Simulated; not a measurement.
# In3Cu (Pm-3m): convergence with wavefunction cutoff

Aim: find how far wavefunction cutoff must go before the results for In3Cu settle, at r2SCAN. This setting moves, with any that are tied to it; all else stays.

Program: an electronic-structure code. These are calculated values, not measurements. Logs are shortened: lines on timing, memory, paths and dates and some standing lists are left out, and cuts for length are marked.

### 1 The crystal as given

The structure is cubic, space group Pm-3m (No. 221). The conventional cell has a = 4.483 Å, b = 4.483 Å, c = 4.483 Å, α = 90.00°, β = 90.00°, γ = 90.00°. In (site symmetry 4/mmm) has 8 In at 3.17 Å and 4 Cu at 3.17 Å as nearest neighbours. Around Cu (site symmetry m-3m) lie 12 In at 3.17 Å.

The cell comes from a database or a generator and needn't be the stable form of this composition.

### 2 With wavefunction cutoff 200 eV

The input, input.yaml:

```yaml
crystal:
  lattice:
    - [4.482767, 0.0, 0.0]
    - [0.0, 4.482767, 0.0]
    - [0.0, 0.0, 4.482767]
  atoms:
    - { symbol: In, position: [0.5, 0.5, 0.0] }
    - { symbol: In, position: [0.5, 0.0, 0.5] }
    - { symbol: In, position: [0.0, 0.5, 0.5] }
    - { symbol: Cu, position: [0.0, 0.0, 0.0] }
hamiltonian:
  xc: r2scan
  pseudopotentials: { kind: paw }
kpoints:
  mp_grid: { grid: [5, 5, 5] }
scf:
  occupations: { method: cold, width: 0.05 }
output:
  forces: true
  stress: true
  eigenvalues: true
basis:
  ecutwfc: "200 eV"
```

Potentials or basis: built-in PAW.

Launch:

```console
$ dft run input.yaml --threads 2 --pin off --max-ram 5632MiB --backend cpu --events-out ev --progress --plain --runs-dir out
```

Run time: 0.87 s. Hardware: 2 threads of Intel Xeon 6975P-C (Granite Rapids), shared host; peak memory 0.39 GiB.

What came out:

* Free energy: -23426.5093 eV
* Pressure: 10.8 GPa
* Band gap on the k mesh: none (metal or under the smearing width)

### 3 With wavefunction cutoff 250 eV

Changes to input.yaml since step 2:

```diff
@@ -22,2 +22,2 @@
 basis:
-  ecutwfc: "200 eV"
+  ecutwfc: "250 eV"
```

Potentials or basis: built-in PAW.

Launch:

```console
$ dft run input.yaml --threads 2 --pin off --max-ram 5632MiB --backend cpu --events-out ev --progress --plain --runs-dir out
```

Run time: 0.86 s. Hardware: 2 threads of Intel Xeon 6975P-C (Granite Rapids), shared host; peak memory 0.39 GiB.

Results:

```
Free energy            : -23460.7757 eV
Pressure               : -0.3 GPa
Band gap on the k mesh : none (metal or under the smearing width)
```

### 4 With wavefunction cutoff 300 eV

Changes to input.yaml since step 3:

```diff
@@ -22,2 +22,2 @@
 basis:
-  ecutwfc: "250 eV"
+  ecutwfc: "300 eV"
```

Launch:

```console
$ dft run input.yaml --threads 2 --pin off --max-ram 5632MiB --backend cpu --events-out ev --progress --plain --runs-dir out
```

Wall time 1.1 s (2 threads of Intel Xeon 6975P-C (Granite Rapids), shared host); peak memory 0.43 GiB.

What came out:

```yaml
Free_energy: -23465.4598 eV
Pressure: -1.7 GPa
Band_gap_on_the_k_mesh: none (metal or under the smearing width)
```

### 5 With wavefunction cutoff 350 eV

Changes to input.yaml since step 4:

```diff
@@ -22,2 +22,2 @@
 basis:
-  ecutwfc: "300 eV"
+  ecutwfc: "350 eV"
```

Launch:

```console
$ dft run input.yaml --threads 2 --pin off --max-ram 5632MiB --backend cpu --events-out ev --progress --plain --runs-dir out
```

Run time: 1.4 s. Hardware: 2 threads of Intel Xeon 6975P-C (Granite Rapids), shared host; peak memory 0.48 GiB.

Results:

```yaml
Free_energy: -23465.8751 eV
Pressure: -1.5 GPa
Band_gap_on_the_k_mesh: none (metal or under the smearing width)
```

### 6 With wavefunction cutoff 400 eV

Changes to input.yaml since step 5:

```diff
@@ -22,2 +22,2 @@
 basis:
-  ecutwfc: "350 eV"
+  ecutwfc: "400 eV"
```

Potentials or basis: built-in PAW.

Launch:

```console
$ dft run input.yaml --threads 2 --pin off --max-ram 5632MiB --backend cpu --events-out ev --progress --plain --runs-dir out
```

It took 1.4 s on 2 threads of Intel Xeon 6975P-C (Granite Rapids), shared host; peak memory 0.48 GiB.

Results (log left out):

* Free energy: -23465.8893 eV
* Pressure: -1.5 GPa
* Band gap on the k mesh: none (metal or under the smearing width)

### 7 With wavefunction cutoff 450 eV

Changes to input.yaml since step 6:

```diff
@@ -22,2 +22,2 @@
 basis:
-  ecutwfc: "400 eV"
+  ecutwfc: "450 eV"
```

Launch:

```console
$ dft run input.yaml --threads 2 --pin off --max-ram 5632MiB --backend cpu --events-out ev --progress --plain --runs-dir out
```

It took 1.6 s on 2 threads of Intel Xeon 6975P-C (Granite Rapids), shared host; peak memory 0.53 GiB.

The run converged. Its results:

```
Free energy            : -23465.8984 eV
Pressure               : -1.5 GPa
Band gap on the k mesh : none (metal or under the smearing width)
```

### 8 With wavefunction cutoff 500 eV

Changes to input.yaml since step 7:

```diff
@@ -22,2 +22,2 @@
 basis:
-  ecutwfc: "450 eV"
+  ecutwfc: "500 eV"
```

Launch:

```console
$ dft run input.yaml --threads 2 --pin off --max-ram 5632MiB --backend cpu --events-out ev --progress --plain --runs-dir out
```

Wall time 2.1 s (2 threads of Intel Xeon 6975P-C (Granite Rapids), shared host); peak memory 0.6 GiB.

It converged, with:

* Free energy: -23465.9045 eV
* Pressure: -1.5 GPa
* Band gap on the k mesh: none (metal or under the smearing width)

### 9 With wavefunction cutoff 600 eV

Changes to input.yaml since step 8:

```diff
@@ -22,2 +22,2 @@
 basis:
-  ecutwfc: "500 eV"
+  ecutwfc: "600 eV"
```

Potentials or basis: built-in PAW.

Launch:

```console
$ dft run input.yaml --threads 2 --pin off --max-ram 5632MiB --backend cpu --events-out ev --progress --plain --runs-dir out
```

It took 2.3 s on 2 threads of Intel Xeon 6975P-C (Granite Rapids), shared host; peak memory 0.63 GiB.

Results (log left out):

| Property | Result |
| --- | --- |
| Free energy | -23465.9068 eV |
| Pressure | -1.5 GPa |
| Band gap on the k mesh | none (metal or under the smearing width) |

### 10 With wavefunction cutoff 800 eV

Changes to input.yaml since step 9:

```diff
@@ -22,2 +22,2 @@
 basis:
-  ecutwfc: "600 eV"
+  ecutwfc: "800 eV"
```

Potentials or basis: built-in PAW.

Launch:

```console
$ dft run input.yaml --threads 2 --pin off --max-ram 5632MiB --backend cpu --events-out ev --progress --plain --runs-dir out
```

What it wrote:

```text
Warning: RAYON_NUM_THREADS=2 ignored (pool sized by the plan → 2); use --threads N
Engine: dft, x86_64-unknown-linux-gnu
Pseudopotentials: kind: paw
Pseudopotential: In, paw, valence charge 13, recommended cutoff 500 eV (meta_gga), In.paw
Pseudopotential: Cu, paw, valence charge 19, recommended cutoff 500 eV (meta_gga), Cu.paw
Functional definition: r2SCAN
  parameter k0 = 0.174
  parameter k1 = 0.065
  parameter a1 = 4.9479
  exchange = r2scan_x(k0 = k0, k1 = k1, a1 = a1)
  correlation = r2scan_c
Crystal: 4 atoms, lattice volume = 90.082 Å³
Basis set: ecut = 800 eV, 4625 PW (Γ), exchange–correlation on 180×180×180 points (64 copies of the dense FFT grid, shifted against one another)
Bands: 35, of which v1, the nominal top of the filled ones, is band 29 counted from 1 (28 counted from 0)
Symmetry: 48 space group operations
Space group: Pm-3m (ITA 221), of the structure as read, at distance tolerance 4.5e-5 Å
k-points: 10 of 125
Non-local potential: In, projectors of the file, l = 0: 2, l = 1: 2, l = 2: 2, l = 3: 2
Non-local potential: Cu, projectors of the file, l = 0: 3, l = 1: 2, l = 2: 3, l = 3: 1
PAW form: soft (Blöchl's): semilocal exchange-correlation on the pseudo side does not see the compensation charge
PAW frozen core: In, regenerated for the run's functional (the file was generated under x = pbe(κ = 0.804, μ = 0.2195149727645171), c = pbe(β = 0.06672455060314922))
PAW frozen core: Cu, regenerated for the run's functional (the file was generated under x = pbe(κ = 0.804, μ = 0.2195149727645171), c = pbe(β = 0.06672455060314922))
[... 20 lines left out ...]
Internal energy: -23465.906847 eV  (E = F + TS)
E sigma→0 (E₀):  -23465.908267 eV
Entropy (-TS):   -0.002131 eV (-0.533 meV/atom)
Fermi energy:    11.268905 eV
--- Per-component energies (eV) ---
  E_band       = -544.412853
  E_kinetic    = 1024.448092
  E_local      = -8349.637642  (includes V_loc(G=0)·N_el)
  E_nonlocal   = 1504.821172
  E_hartree    = 3561.664458
  E_xc         = -685.758680
  E_vxc        = -443.634936  (∫ρ·V_xc dr)
  E_paw        = -14233.306700  (= ΣΔE_a)
  E_vpaw       = -1435.195787  (= ΣTr[D̂ρ^β])
  E_aug_tail   = 0.000078  (compensation charges beyond the density's cutoff)
  E_vtau       = 31.478536  (kinetic-family band-sum trace: ∫τ·v_τ [+ j·A + Jᵃ·Aᵃ] dr)
  E_ewald      = -6290.733154
  E_core_change = 2.595530  (= ΣΔE_core)
  E_smearing   = -0.002131  (= −TS)
  E_closure    = -0.000000  (closes the sum)
  Σ components = -23465.908977   (vs F -23465.908977, Δ=0.00e0)
--- Forces (eV/Å), atoms counted from 1 ---
  atom   1  In     0.00000000    -0.00000000    -0.00000000
  atom   2  In    -0.00000000    -0.00000000     0.00000000
  atom   3  In     0.00000000     0.00000000     0.00000000
  atom   4  Cu    -0.00000000    -0.00000000    -0.00000000
  max |Σ_I F_I| component: 4.58e-29 eV/Å
--- Stress (GPa, compression-positive) ---
       -1.536270       0.000000       0.000000
       -0.000000      -1.536270       0.000000
        0.000000       0.000000      -1.536270
  P = ⅓ Tr σ = -1.5363 GPa (-15.363 kbar)
--- Band table (eV; the first three rows and the last of 10) ---
  k-point 0: bands = ["-105.0634", "-60.9101", "-60.9101", "-60.9101", "-4.5000", "-4.4892", "-4.4892", "-4.4892", "-4.2483", "-4.2483", "-4.0076", "-4.0076", "-4.0076", "-3.9207", "-3.9207", "-3.7694", "-3.7199", "-3.7199", "-3.7199", "0.9563", "7.9804", "7.9804", "8.5123", "8.5123", "8.5123", "9.0767", "9.0767", "9.0767", "10.4526", "10.4526", "11.8395", "16.4245", "16.4245", "16.4245", "17.0864"]
  k-point 1: bands = ["-105.0634", "-60.9101", "-60.9101", "-60.9101", "-4.4775", "-4.4494", "-4.4275", "-4.4275", "-4.2384", "-4.2053", "-4.0194", "-4.0119", "-4.0119", "-3.9610", "-3.9197", "-3.8043", "-3.7994", "-3.7994", "-3.7199", "1.2859", "6.3889", "8.0664", "8.3433", "8.3433", "8.5117", "8.5175", "9.6418", "9.6418", "10.4837", "11.4522", "13.8326", "15.0990", "15.0990", "15.2604", "15.7006"]
  k-point 2: bands = ["-105.0634", "-60.9101", "-60.9101", "-60.9101", "-4.4573", "-4.3417", "-4.2619", "-4.2619", "-4.2151", "-4.1092", "-4.0598", "-4.0525", "-4.0525", "-4.0398", "-3.9598", "-3.9598", "-3.9228", "-3.8825", "-3.7198", "2.2468", "4.1532", "8.2163", "8.2163", "8.2210", "8.5108", "8.5298", "10.5586", "10.9067", "10.9067", "12.1110", "12.9018", "12.9018", "13.9533", "13.9866", "17.9110"]
  k-point 9: bands = ["-105.0634", "-60.9101", "-60.9101", "-60.9101", "-4.3663", "-4.3191", "-4.3191", "-4.2836", "-4.2438", "-4.2438", "-4.2020", "-4.0453", "-3.9903", "-3.9903", "-3.9493", "-3.9493", "-3.8169", "-3.8169", "-3.7651", "4.8539", "6.3145", "6.3145", "7.3294", "8.1689", "8.1689", "8.2948", "8.6706", "8.6706", "9.4714", "9.4714", "9.6385", "11.3258", "19.8527", "19.8527", "20.7647"]
```

Wall time 3 s (2 threads of Intel Xeon 6975P-C (Granite Rapids), shared host); peak memory 0.88 GiB.

What came out:

```yaml
Free_energy: -23465.9090 eV
Pressure: -1.5 GPa
Band_gap_on_the_k_mesh: none (metal or under the smearing width)
```

### 11 Summary

| wavefunction cutoff | energy less the tightest run, at zero smearing (meV/atom) | pressure (GPa) | SCF cycles | CPU time (s) | peak memory (GiB) |
| --- | --- | --- | --- | --- | --- |
| 200 eV | 9849.92 | 10.85 | 9 | 1.5 | 0.39 |
| 250 eV | 1283.32 | -0.28 | 8 | 1.5 | 0.39 |
| 300 eV | 112.29 | -1.71 | 9 | 1.9 | 0.43 |
| 350 eV | 8.46 | -1.46 | 9 | 2.4 | 0.48 |
| 400 eV | 4.91 | -1.54 | 9 | 2.4 | 0.48 |
| 450 eV | 2.64 | -1.53 | 9 | 2.8 | 0.53 |
| 500 eV | 1.12 | -1.53 | 9 | 3.8 | 0.6 |
| 600 eV | 0.55 | -1.53 | 8 | 4.2 | 0.63 |
| 800 eV | 0.00 | -1.54 | 8 | 5.7 | 0.88 |

Against the tightest run, the energy stays within 1 meV/atom from 600 eV on; the pressure stays within 0.1 GPa from 350 eV on. The tightest run that finished is the yardstick and may itself not be fully converged.

Caveats: the PAW data sets come from PBE, with cores solved anew for the run's functional, which leaves a small shift of forces and pressure.
